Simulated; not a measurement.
# Rb2NaScBr6: a trial structure relaxed, part 2 of 4

Aim: relax Rb2NaScBr6 from this start, structure listed in a database for this formula (Fm-3m, No. 225), and see where it ends.

DFT PBEsol, scalar-relativistic, plane waves, PAW. Earlier steps stand in the parts before.

### 3 Full relaxation

Contents of input.yaml:

```yaml
crystal:
  lattice:
    - [0.0, 5.578141, 5.578141]
    - [5.578141, 0.0, 5.578141]
    - [5.578141, 5.578141, 0.0]
  atoms:
    - { symbol: Rb, position: [0.75, 0.75, 0.75] }
    - { symbol: Rb, position: [0.25, 0.25, 0.25] }
    - { symbol: Na, position: [0.5, 0.5, 0.5] }
    - { symbol: Sc, position: [0.0, 0.0, 0.0] }
    - { symbol: Br, position: [0.76158, 0.23842, 0.23842] }
    - { symbol: Br, position: [0.23842, 0.23842, 0.76158] }
    - { symbol: Br, position: [0.23842, 0.76158, 0.76158] }
    - { symbol: Br, position: [0.23842, 0.76158, 0.23842] }
    - { symbol: Br, position: [0.76158, 0.23842, 0.76158] }
    - { symbol: Br, position: [0.76158, 0.76158, 0.23842] }
basis:
  ecutwfc: 420
kpoints:
  mp_grid: { grid: [4, 4, 4] }
hamiltonian:
  xc: pbesol
scf:
  occupations: { method: gaussian, width: 0.02 }
output:
  forces: true
  stress: true
  eigenvalues: true
  write_density: true
  write_potential: true
  elf: true
  volumetric_format: npy
relax:
  adjacent_minimum: "off"
  f_tol: 0.01
  max_steps: 80
  cell: { stress_tol: 0.05 }
```

Run with:

```
> dft run input.yaml --threads 1 --pin off --max-ram 2560MiB --backend cpu --events-out ev --progress --plain --runs-dir out
```

Output:

```text
Warning: RAYON_NUM_THREADS=1 ignored (pool sized by the plan → 1); use --threads N
Engine: dft, aarch64-unknown-linux-gnu
Pseudopotentials: kind: paw
Pseudopotential: Rb, paw, valence charge 9, recommended cutoff 420 eV (normal), Rb.paw
Pseudopotential: Na, paw, valence charge 9, recommended cutoff 420 eV (normal), Na.paw
Pseudopotential: Sc, paw, valence charge 11, recommended cutoff 420 eV (normal), Sc.paw
Pseudopotential: Br, paw, valence charge 7, recommended cutoff 420 eV (normal), Br.paw
Functional definition: PBEsol
  exchange = pbesol_x
  correlation = pbesol_c
Crystal: 10 atoms, lattice volume = 347.135 Å³
Basis set: ecut = 420 eV, 6855 PW (Γ), exchange–correlation on 108×108×108 points (8 copies of the dense FFT grid, shifted against one another)
Bands: 50, of which v1, the nominal top of the filled ones, is band 40 counted from 1 (39 counted from 0)
Symmetry: 48 space group operations
Space group: Fm-3m (ITA 225), of the structure as read, at distance tolerance 7.0e-5 Å
k-points: 8 of 64
Non-local potential: Rb, projectors of the file, l = 0: 3, l = 1: 2, l = 2: 2
Non-local potential: Na, projectors of the file, l = 0: 3, l = 1: 2, l = 2: 1
Non-local potential: Sc, projectors of the file, l = 0: 3, l = 1: 2, l = 2: 3, l = 3: 1
Non-local potential: Br, projectors of the file, l = 0: 2, l = 1: 2, l = 2: 2
PAW form: soft (Blöchl's): semilocal exchange-correlation on the pseudo side does not see the compensation charge
PAW frozen core: Rb, regenerated for the run's functional, and the local potential with it (the file was generated under x = pbe(κ = 0.804, μ = 0.2195149727645171), c = pbe(β = 0.06672455060314922))
PAW frozen core: Na, regenerated for the run's functional, and the local potential with it (the file was generated under x = pbe(κ = 0.804, μ = 0.2195149727645171), c = pbe(β = 0.06672455060314922))
PAW frozen core: Sc, regenerated for the run's functional, and the local potential with it (the file was generated under x = pbe(κ = 0.804, μ = 0.2195149727645171), c = pbe(β = 0.06672455060314922))
PAW frozen core: Br, regenerated for the run's functional, and the local potential with it (the file was generated under x = pbe(κ = 0.804, μ = 0.2195149727645171), c = pbe(β = 0.06672455060314922))
PAW one-centre angular grid: Rb, 110 points (default); XC on 64 Gauss nodes
PAW one-centre angular grid: Na, 110 points (default); XC on 64 Gauss nodes
PAW one-centre angular grid: Sc, 590 points (default); XC on 64 Gauss nodes
PAW one-centre angular grid: Br, 110 points (default); XC on 64 Gauss nodes
Initial density: superposition of atomic densities (neutral atoms: chi_scale 0, normalization atom), corrected by the library's trained network
Initial wavefunctions: pseudopotential atomic-orbital guess
Functional: x = pbesol(κ = 0.804, μ = 0.12345679012345678), c = pbesol(β = 0.046)
SCF iter   1: F=—  HF=-26457.213695 eV  |F-HF|=—  |Δ(HF+E_count)|=         —  Δρ=1.75e-3  dr2=1.21e-2  ethr=1.77e-3  ⟨swp⟩=10.1  Hψ=2034  notcnv=0  defer=4
preconditioner: auto → Resta (q_TF=auto, 2.136 Å⁻¹)  ε∞=3.3  [insulator: Δε(μ)=3.058 eV  Ē_g=10.267 eV  σ=0.020 eV  W_gap=1.00  n_scr=58 (ndim 8)  ℏωp=15.4 eV  f_vac=0.042  D(μ)=0.00/eV (n_scr^D=0)  ε∞_Penn≈3.3]
SCF iter   2: F=—  HF=-26457.213403 eV  |F-HF|=—  |Δ(HF+E_count)|=   2.92e-4  Δρ=8.70e-4  dr2=3.27e-3  ethr=1.51e-5  ⟨swp⟩=2.4  Hψ=835  notcnv=0  defer=37
SCF iter   3: F=—  HF=-26457.213586 eV  |F-HF|=—  |Δ(HF+E_count)|=   1.83e-4  Δρ=2.23e-4  dr2=2.65e-4  ethr=4.09e-6  ⟨swp⟩=2.0  Hψ=550  notcnv=0  defer=37
SCF iter   4: F=—  HF=-26457.213637 eV  |F-HF|=—  |Δ(HF+E_count)|=   5.09e-5  Δρ=1.19e-4  dr2=1.01e-4  ethr=3.31e-7  ⟨swp⟩=2.0  Hψ=648  notcnv=0  defer=37
SCF iter   5: F=—  HF=-26457.213619 eV  |F-HF|=—  |Δ(HF+E_count)|=   1.78e-5  Δρ=3.02e-5  dr2=5.55e-6  ethr=1.26e-7  ⟨swp⟩=2.0  Hψ=580  notcnv=0  defer=37
SCF iter   6: F=—  HF=-26457.213542 eV  |F-HF|=—  |Δ(HF+E_count)|=   7.71e-5  Δρ=9.54e-6  dr2=4.71e-7  ethr=6.94e-9  ⟨swp⟩=2.0  Hψ=555  notcnv=0  defer=37
SCF iter   7: F=-26457.213543 eV  HF=-26457.213543 eV  |F-HF|=9.78e-9  |Δ(HF+E_count)|=   5.80e-7  Δρ=2.03e-6  dr2=2.87e-8  ethr=1.25e-10  ⟨swp⟩=19.1  Hψ=3384  notcnv=0
SCF 1 converged in 7 iterations: F = -26457.213543 eV  dr2 = 2.87e-8
relax step   1: F+E_penalty+E_count = -26457.21354256 eV  Δ(F+E_penalty+E_count) = +0.000e0 eV  max|allowed force component| = 1.614e-1 eV/Å  Δτ_max = 0.0000 Å  P = -1.308 GPa  Ω = 347.135 Å³  (7 SCF iters, dr2 threshold 1.00e-7 eV, accepted)
Crystal: 10 atoms, lattice volume = 335.589 Å³
Basis set: ecut = 420 eV, 6567 PW (Γ), exchange–correlation on 108×108×108 points (8 copies of the dense FFT grid, shifted against one another)
Initial density: handed on by an earlier stage of this run
Initial wavefunctions: those handed on with the density
iter 1 solved again at ethr=3.73e-5 eV; its pass at ethr=3.10e-3 eV (dr2=2.98e-2 eV) is discarded
SCF iter   1: F=—  HF=-26457.287975 eV  |F-HF|=—  |Δ(HF+E_count)|=         —  Δρ=1.77e-3  dr2=2.99e-2  ethr=3.73e-5  ⟨swp⟩=3.4  Hψ=1995  notcnv=0
preconditioner: auto → Resta (q_TF=auto, 2.148 Å⁻¹)  ε∞=3.3  [insulator: Δε(μ)=3.034 eV  Ē_g=10.365 eV  σ=0.020 eV  W_gap=1.00  n_scr=58 (ndim 8)  ℏωp=15.7 eV  f_vac=0.033  D(μ)=0.00/eV (n_scr^D=0)  ε∞_Penn≈3.3]
SCF iter   2: F=—  HF=-26457.281566 eV  |F-HF|=—  |Δ(HF+E_count)|=   6.41e-3  Δρ=7.36e-4  dr2=2.90e-3  ethr=3.73e-5  ⟨swp⟩=3.0  Hψ=851  notcnv=0
SCF iter   3: F=—  HF=-26457.280893 eV  |F-HF|=—  |Δ(HF+E_count)|=   6.73e-4  Δρ=3.35e-4  dr2=7.09e-4  ethr=3.62e-6  ⟨swp⟩=2.0  Hψ=751  notcnv=0
SCF iter   4: F=—  HF=-26457.280508 eV  |F-HF|=—  |Δ(HF+E_count)|=   3.86e-4  Δρ=6.97e-5  dr2=3.31e-5  ethr=8.86e-7  ⟨swp⟩=2.4  Hψ=603  notcnv=0
SCF iter   5: F=—  HF=-26457.280509 eV  |F-HF|=—  |Δ(HF+E_count)|=   8.01e-7  Δρ=2.34e-5  dr2=1.50e-6  ethr=4.14e-8  ⟨swp⟩=2.0  Hψ=698  notcnv=0
SCF iter   6: F=-26457.280510 eV  HF=-26457.280510 eV  |F-HF|=2.18e-7  |Δ(HF+E_count)|=   1.16e-6  Δρ=4.88e-6  dr2=9.35e-8  ethr=1.25e-9  ⟨swp⟩=13.6  Hψ=3314  notcnv=0
SCF 2 converged in 6 iterations: F = -26457.280510 eV  dr2 = 9.35e-8
  Residual-converged pass: ⟨swp⟩=1.0  Hψ=432  notcnv=0  max |occ|·‖R‖ = 7.0e-9 eV (tolerance 1.0e-8 eV)  dr2=9.35e-8  dr2_onsite=5.37e-9  max |Δocc| = 0.0e0
relax step   2: F+E_penalty+E_count = -26457.28050993 eV  Δ(F+E_penalty+E_count) = -6.697e-2 eV  max|allowed force component| = 1.096e-1 eV/Å  Δτ_max = 0.0124 Å  P = -0.440 GPa  Ω = 335.589 Å³  energy of the carried Pulay correction = +6.715e-4 eV  (6 SCF iters, dr2 threshold 1.00e-6 eV, accepted)
Crystal: 10 atoms, lattice volume = 320.756 Å³
Basis set: ecut = 420 eV, 6231 PW (Γ), exchange–correlation on 108×108×108 points (8 copies of the dense FFT grid, shifted against one another)
iter 1 solved again at ethr=1.47e-5 eV; its pass at ethr=3.10e-3 eV (dr2=1.18e-2 eV) is discarded
SCF iter   1: F=—  HF=-26457.310611 eV  |F-HF|=—  |Δ(HF+E_count)|=         —  Δρ=1.41e-3  dr2=1.21e-2  ethr=1.47e-5  ⟨swp⟩=4.1  Hψ=2246  notcnv=0
preconditioner: auto → Resta (q_TF=auto, 2.165 Å⁻¹)  ε∞=3.3  [insulator: Δε(μ)=3.068 eV  Ē_g=10.478 eV  σ=0.020 eV  W_gap=1.00  n_scr=58 (ndim 8)  ℏωp=16.1 eV  f_vac=0.024  D(μ)=0.00/eV (n_scr^D=0)  ε∞_Penn≈3.3]
SCF iter   2: F=—  HF=-26457.307237 eV  |F-HF|=—  |Δ(HF+E_count)|=   3.37e-3  Δρ=6.92e-4  dr2=2.51e-3  ethr=1.47e-5  ⟨swp⟩=2.5  Hψ=616  notcnv=0
SCF iter   3: F=—  HF=-26457.306492 eV  |F-HF|=—  |Δ(HF+E_count)|=   7.45e-4  Δρ=3.59e-4  dr2=7.08e-4  ethr=3.14e-6  ⟨swp⟩=3.0  Hψ=667  notcnv=0
SCF iter   4: F=—  HF=-26457.306129 eV  |F-HF|=—  |Δ(HF+E_count)|=   3.63e-4  Δρ=9.04e-5  dr2=3.94e-5  ethr=8.85e-7  ⟨swp⟩=2.1  Hψ=582  notcnv=0
SCF iter   5: F=—  HF=-26457.306131 eV  |F-HF|=—  |Δ(HF+E_count)|=   1.64e-6  Δρ=3.35e-5  dr2=2.85e-6  ethr=4.93e-8  ⟨swp⟩=2.0  Hψ=691  notcnv=0
SCF iter   6: F=-26457.306133 eV  HF=-26457.306132 eV  |F-HF|=3.04e-7  |Δ(HF+E_count)|=   1.41e-6  Δρ=7.29e-6  dr2=1.67e-7  ethr=9.38e-10  ⟨swp⟩=14.1  Hψ=3803  notcnv=0
SCF 3 converged in 6 iterations: F = -26457.306133 eV  dr2 = 1.67e-7
relax step   3: F+E_penalty+E_count = -26457.30613262 eV  Δ(F+E_penalty+E_count) = -2.562e-2 eV  max|allowed force component| = 3.581e-2 eV/Å  Δτ_max = 0.0378 Å  P = +0.135 GPa  Ω = 320.756 Å³  energy of the carried Pulay correction = +1.568e-3 eV  (6 SCF iters, dr2 threshold 7.51e-7 eV, accepted)
[... 11 lines left out ...]
relax step   4: F+E_penalty+E_count = -26457.30802776 eV  Δ(F+E_penalty+E_count) = -1.895e-3 eV  max|allowed force component| = 3.045e-3 eV/Å  Δτ_max = 0.0090 Å  P = -0.016 GPa  Ω = 324.180 Å³  energy of the carried Pulay correction = +1.358e-3 eV  (6 SCF iters, dr2 threshold 8.01e-8 eV, accepted)
Initial wavefunctions: pseudopotential atomic-orbital guess (no wavefunctions were taken with the density)
iter 1 solved again at ethr=2.64e-7 eV; its pass at ethr=3.10e-3 eV (dr2=2.11e-4 eV) is discarded
SCF iter   1: F=—  HF=-26457.306562 eV  |F-HF|=—  |Δ(HF+E_count)|=         —  Δρ=4.08e-5  dr2=7.46e-7  ethr=2.64e-7  ⟨swp⟩=4.8  Hψ=3291  notcnv=0
preconditioner: auto → Resta (q_TF=auto, 2.161 Å⁻¹)  ε∞=3.3  [insulator: Δε(μ)=3.139 eV  Ē_g=10.481 eV  σ=0.020 eV  W_gap=1.00  n_scr=58 (ndim 8)  ℏωp=16.0 eV  f_vac=0.029  D(μ)=0.00/eV (n_scr^D=0)  ε∞_Penn≈3.3]
SCF iter   2: F=—  HF=-26457.306465 eV  |F-HF|=—  |Δ(HF+E_count)|=   9.71e-5  Δρ=2.14e-5  dr2=2.16e-7  ethr=9.33e-10  ⟨swp⟩=2.5  Hψ=708  notcnv=0
SCF iter   3: F=—  HF=-26457.306466 eV  |F-HF|=—  |Δ(HF+E_count)|=   7.71e-7  Δρ=2.64e-6  dr2=5.29e-8  ethr=2.70e-10  ⟨swp⟩=2.0  Hψ=640  notcnv=0
SCF iter   4: F=—  HF=-26457.306466 eV  |F-HF|=—  |Δ(HF+E_count)|=   8.26e-9  Δρ=5.61e-7  dr2=7.58e-10  ethr=6.61e-11  ⟨swp⟩=2.2  Hψ=524  notcnv=0
SCF iter   5: F=-26457.306466 eV  HF=-26457.306466 eV  |F-HF|=1.16e-10  |Δ(HF+E_count)|=  3.35e-10  Δρ=1.41e-7  dr2=7.05e-11  ethr=1.00e-12  ⟨swp⟩=10.9  Hψ=2372  notcnv=0
SCF 5 converged in 5 iterations: F = -26457.306466 eV  dr2 = 7.05e-11
relax step   5: F+E_penalty+E_count = -26457.30646563 eV  Δ(F+E_penalty+E_count) = +1.562e-3 eV  max|allowed force component| = 3.156e-3 eV/Å  Δτ_max = 0.0000 Å  P = -0.013 GPa  Ω = 324.180 Å³  stress off target by 1.32e-2 GPa  SCF on the basis re-selected at this cell (its energy is not comparable with the rows above)  (5 SCF iters)
basis re-selected at this cell: Δ(F+E_penalty+E_count) = +1.562e-3 eV, ΔP = +0.002 GPa vs the last step (what re-selecting the basis moved, of the pressure what is left beyond the Pulay correction that the steps carried, after the strain that the cell walked since its last selection, with what the two solves' SCF thresholds leave and, on support functions, any second-order correction that the steps lacked; it is no measure of the basis error at this ecutwfc). This SCF's stress stands 1.32e-2 GPa from its target on what of the cell is left free (relax.cell.stress_tol is 5.00e-2 GPa) and its largest allowed force component is 3.16e-3 eV/Å (relax.f_tol is 1.00e-2 eV/Å): within both
SCF converged after 5 iterations
Free energy (F): -26457.306466 eV
Harris-Foulkes:  -26457.306466 eV  (|F-HF|=1.16e-10)
Internal energy: -26457.306466 eV  (E = F + TS)
E sigma→0 (E₀):  -26457.306466 eV
Fermi energy:    3.955302 eV
--- Per-component energies (eV) ---
  E_band       = -719.372484
  E_kinetic    = 1571.158556
  E_local      = -5179.202294  (includes V_loc(G=0)·N_el)
  E_nonlocal   = 969.393524
  E_hartree    = 1648.495877
  E_xc         = -1973.538367
  E_vxc        = -1078.874373  (∫ρ·V_xc dr)
  E_paw        = -19539.494642  (= ΣΔE_a)
  E_vpaw       = -298.839930  (= ΣTr[D̂ρ^β])
  E_aug_tail   = 0.000026  (compensation charges beyond the density's cutoff)
  E_ewald      = -3955.103830
  E_core_change = 0.984682  (= ΣΔE_core)
  E_smearing   = -0.000000  (= −TS)
  E_closure    = 0.000000  (closes the sum)
  Σ components = -26457.306466   (vs F -26457.306466, Δ=0.00e0)
--- Forces (eV/Å), atoms counted from 1 ---
  atom   1  Rb    -0.00000000    -0.00000000    -0.00000000
  atom   2  Rb     0.00000000     0.00000000    -0.00000000
  atom   3  Na     0.00000000    -0.00000000     0.00000000
  atom   4  Sc     0.00000000    -0.00000000     0.00000000
  atom   5  Br     0.00315618     0.00000000     0.00000000
  atom   6  Br     0.00000000     0.00000000     0.00315618
  atom   7  Br    -0.00315618    -0.00000000    -0.00000000
  atom   8  Br     0.00000000     0.00315618     0.00000000
  atom   9  Br    -0.00000000    -0.00315618    -0.00000000
  atom  10  Br    -0.00000000    -0.00000000    -0.00315618
  max |Σ_I F_I| component: 7.81e-18 eV/Å
--- Stress (GPa, compression-positive) ---
       -0.013233      -0.000000      -0.000000
       -0.000000      -0.013233       0.000000
       -0.000000      -0.000000      -0.013233
  P = ⅓ Tr σ = -0.0132 GPa (-0.132 kbar)
--- Band table (eV; the first three rows and the last of 8) ---
  k-point 0: bands = ["-47.3724", "-46.1702", "-24.8812", "-24.8812", "-24.8812", "-22.7332", "-22.7317", "-19.4679", "-19.4679", "-19.4679", "-11.1183", "-10.6561", "-10.6561", "-10.6561", "-10.5749", "-10.5749", "-6.8453", "-6.8453", "-6.8453", "-6.8191", "-6.8191", "-6.8191", "-1.1799", "0.0533", "0.0533", "0.0533", "0.2173", "0.2173", "0.2173", "0.7184", "0.7184", "1.6476", "1.6476", "1.6476", "2.0570", "2.0570", "2.0570", "2.3857", "2.3857", "2.3857", "5.5283", "5.5283", "5.5283", "6.5705", "7.3278", "7.3278", "7.9420", "8.2408", "8.3040", "8.3040"]
  k-point 1: bands = ["-47.3724", "-46.1702", "-24.8812", "-24.8812", "-24.8812", "-22.7330", "-22.7319", "-19.4679", "-19.4679", "-19.4679", "-11.0736", "-10.7167", "-10.6458", "-10.6458", "-10.5879", "-10.5879", "-6.8371", "-6.8371", "-6.8251", "-6.8184", "-6.8184", "-6.8082", "-0.9750", "-0.0856", "0.1522", "0.1522", "0.2468", "0.3280", "0.3280", "0.6975", "0.6975", "1.4451", "1.4451", "1.5511", "1.7335", "2.0092", "2.0092", "2.1963", "2.1963", "2.2749", "5.5739", "5.6296", "5.6296", "7.1685", "7.1685", "7.1839", "8.2963", "8.6171", "8.6907", "8.6907"]
  k-point 2: bands = ["-47.3724", "-46.1702", "-24.8812", "-24.8812", "-24.8812", "-22.7324", "-22.7324", "-19.4680", "-19.4679", "-19.4679", "-11.0059", "-10.8001", "-10.6239", "-10.6239", "-10.6127", "-10.6127", "-6.8242", "-6.8242", "-6.8224", "-6.8224", "-6.8016", "-6.8006", "-0.6677", "-0.2937", "0.2752", "0.2752", "0.3929", "0.5489", "0.5489", "0.6006", "0.6006", "0.9479", "1.1888", "1.1888", "1.8855", "1.9838", "1.9838", "1.9989", "1.9989", "2.0983", "5.6012", "5.7122", "5.7122", "7.0719", "7.0719", "8.1991", "8.2354", "9.0772", "9.4411", "9.4411"]
  k-point 7: bands = ["-47.3724", "-46.1702", "-24.8812", "-24.8812", "-24.8812", "-22.7324", "-22.7324", "-19.4679", "-19.4679", "-19.4679", "-10.9792", "-10.7790", "-10.6682", "-10.6682", "-10.6033", "-10.5948", "-6.8151", "-6.8151", "-6.8096", "-6.8089", "-6.8076", "-6.8067", "-0.4657", "-0.2554", "0.2748", "0.2748", "0.3950", "0.3950", "0.4705", "0.5859", "0.7592", "1.2403", "1.2403", "1.4849", "1.5693", "1.5785", "1.5785", "1.7040", "2.0711", "2.0711", "5.7060", "5.7060", "5.8884", "6.6205", "7.1304", "9.0758", "9.0758", "9.2439", "9.3506", "10.0300"]
--- Relaxed structure (4 steps of the walk, 4 accepted, 1 SCFs on fresh bases) ---
  F+E_penalty+E_count = -26457.30646563 eV   max|allowed force component| = 3.156e-3 eV/Å   (the final SCF, on the basis selected at the relaxed cell)
  cell:  # Å, volume = 324.1797 Å³
    - [-4.4584505287836393e-35, 5.452369185144043, 5.452369185144043]
    - [5.452369185144043, 1.3757504488818093e-33, 5.452369185144043]
    - [5.452369185144043, 5.452369185144043, 6.687675793175461e-34]
  atoms:
    - { symbol: Rb, position: [0.75, 0.75, 0.75] }
    - { symbol: Rb, position: [0.25, 0.25, 0.25] }
    - { symbol: Na, position: [0.5, 0.5, 0.5] }
    - { symbol: Sc, position: [4.975775193855596e-19, 3.109859496159768e-19, -4.664789244239627e-19] }
    - { symbol: Br, position: [0.7601059158221379, 0.23989408417786212, 0.23989408417786207] }
    - { symbol: Br, position: [0.23989408417786212, 0.23989408417786212, 0.7601059158221379] }
    - { symbol: Br, position: [0.23989408417786207, 0.7601059158221379, 0.7601059158221379] }
    - { symbol: Br, position: [0.23989408417786212, 0.7601059158221379, 0.23989408417786207] }
    - { symbol: Br, position: [0.7601059158221379, 0.23989408417786207, 0.7601059158221379] }
    - { symbol: Br, position: [0.7601059158221379, 0.7601059158221379, 0.23989408417786207] }
```

Run time: 60 s. Hardware: 1 thread of Arm Neoverse V2, shared host; peak memory 0.62 GiB.

The steps of the relaxation:

```csv
step,E - E(step 1) (eV/cell),largest force component (eV/Å),pressure (GPa),volume (Å³)
1,0.0000,0.1614,-1.31,347.14
2,-0.0670,0.1096,-0.44,335.59
3,-0.0926,0.0358,0.14,320.76
4,-0.0945,0.0030,-0.02,324.18
5,-0.0929,0.0032,-0.01,324.18
```

Step 1 is the start. Step 5 repeats the geometry before it on a plane-wave basis chosen anew for that cell, so its energy need not be comparable with the rows above.

Lengths and angles in the start's conventional setting:

|  | before | after | change |
| --- | --- | --- | --- |
| a (Å) | 11.156 | 10.905 | -2.3 % |
| b (Å) | 11.156 | 10.905 | -2.3 % |
| c (Å) | 11.156 | 10.905 | -2.3 % |
| volume (Å³/atom) | 34.71 | 32.42 | -6.6 % |
| shortest distance (Å) | 2.660 | 2.616 | -1.7 % |
| space group (0.01 Å) | Fm-3m | Fm-3m | same |

The run keeps the 48 symmetry operations of the start, so it could not have lowered the symmetry.

Axes a, b and c in the maps are those of this run's conventional cell (a, b, c = 10.905, 10.905, 10.905 Å).

Density in a lattice plane of the grid's cell (edges 10.90 and 10.90 Å, at 0.000 of the third edge), which holds Na and Sc and Br.

Values in e/Å³, 12 rows by 12 columns:
```
 0.76  0.13  0.33  0.76  0.18  0.04  0.22  0.04  0.18  0.76  0.33  0.13
 1.04  0.33  0.04  0.04  0.03  0.18  0.58  0.18  0.03  0.04  0.04  0.33
 0.11  0.76  0.04  0.00  0.04  0.76  0.11  0.76  0.04  0.01  0.04  0.76
 0.58  0.18  0.03  0.04  0.04  0.33  1.04  0.33  0.04  0.04  0.03  0.18
 0.22  0.04  0.18  0.76  0.33  0.13  0.76  0.13  0.33  0.76  0.18  0.04
18.94  0.22  0.58  0.11  1.04  0.76  7.32  0.76  1.04  0.11  0.58  0.22
 0.22  0.04  0.18  0.76  0.33  0.13  0.76  0.13  0.33  0.76  0.18  0.04
 0.58  0.18  0.03  0.04  0.04  0.33  1.04  0.33  0.04  0.04  0.03  0.18
 0.11  0.76  0.04  0.01  0.04  0.76  0.11  0.76  0.04  0.00  0.04  0.76
 1.04  0.33  0.04  0.04  0.03  0.18  0.58  0.18  0.03  0.04  0.04  0.33
 0.76  0.13  0.33  0.76  0.18  0.04  0.22  0.04  0.18  0.76  0.33  0.13
 7.32  0.76  1.04  0.11  0.58  0.22 18.94  0.22  0.58  0.11  1.04  0.76
```
Columns run along the first of these edges and rows up along the second, over one cell in 12 and 12 even steps from the bottom left corner. Atoms in the plane (fractional): Na at (0.00, 0.50), Na at (0.50, 0.00), Sc at (0.00, 0.00), Sc at (0.50, 0.50), Br at (0.24, 1.00), Br at (0.74, 0.50), Br at (0.00, 0.24), Br at (0.50, 0.74), Br at (0.26, 0.50), Br at (0.76, 0.00), Br at (0.00, 0.76), Br at (0.50, 0.26).

ELF in the same plane.

Values, 12 rows by 12 columns:
```
0.36 0.06 0.74 0.88 0.67 0.02 0.14 0.02 0.67 0.88 0.74 0.06
0.84 0.74 0.05 0.26 0.03 0.67 0.85 0.67 0.03 0.26 0.05 0.74
0.03 0.88 0.26 0.00 0.26 0.88 0.03 0.88 0.26 0.00 0.26 0.88
0.85 0.67 0.03 0.26 0.05 0.74 0.84 0.74 0.05 0.26 0.03 0.67
0.14 0.02 0.67 0.88 0.74 0.06 0.36 0.06 0.74 0.88 0.67 0.02
0.16 0.14 0.85 0.03 0.84 0.36 0.00 0.36 0.84 0.03 0.85 0.14
0.14 0.02 0.67 0.88 0.74 0.06 0.36 0.06 0.74 0.88 0.67 0.02
0.85 0.67 0.03 0.26 0.05 0.74 0.84 0.74 0.05 0.26 0.03 0.67
0.03 0.88 0.26 0.00 0.26 0.88 0.03 0.88 0.26 0.00 0.26 0.88
0.84 0.74 0.05 0.26 0.03 0.67 0.85 0.67 0.03 0.26 0.05 0.74
0.36 0.06 0.74 0.88 0.67 0.02 0.14 0.02 0.67 0.88 0.74 0.06
0.00 0.36 0.84 0.03 0.85 0.14 0.16 0.14 0.85 0.03 0.84 0.36
```
Columns run along the first of these edges and rows up along the second, over one cell in 12 and 12 even steps from the bottom left corner. Atoms in the plane (fractional): Na at (0.00, 0.50), Na at (0.50, 0.00), Sc at (0.00, 0.00), Sc at (0.50, 0.50), Br at (0.24, 1.00), Br at (0.74, 0.50), Br at (0.00, 0.24), Br at (0.50, 0.74), Br at (0.26, 0.50), Br at (0.76, 0.00), Br at (0.00, 0.76), Br at (0.50, 0.26).

Both are smooth fields of the valence electrons: close to the nuclei they are not physical.

The highest ELF values outside the cores: 0.89 in the shell around Br, 0.9 Å from Br.

(Part 2 of 4 ends here.)
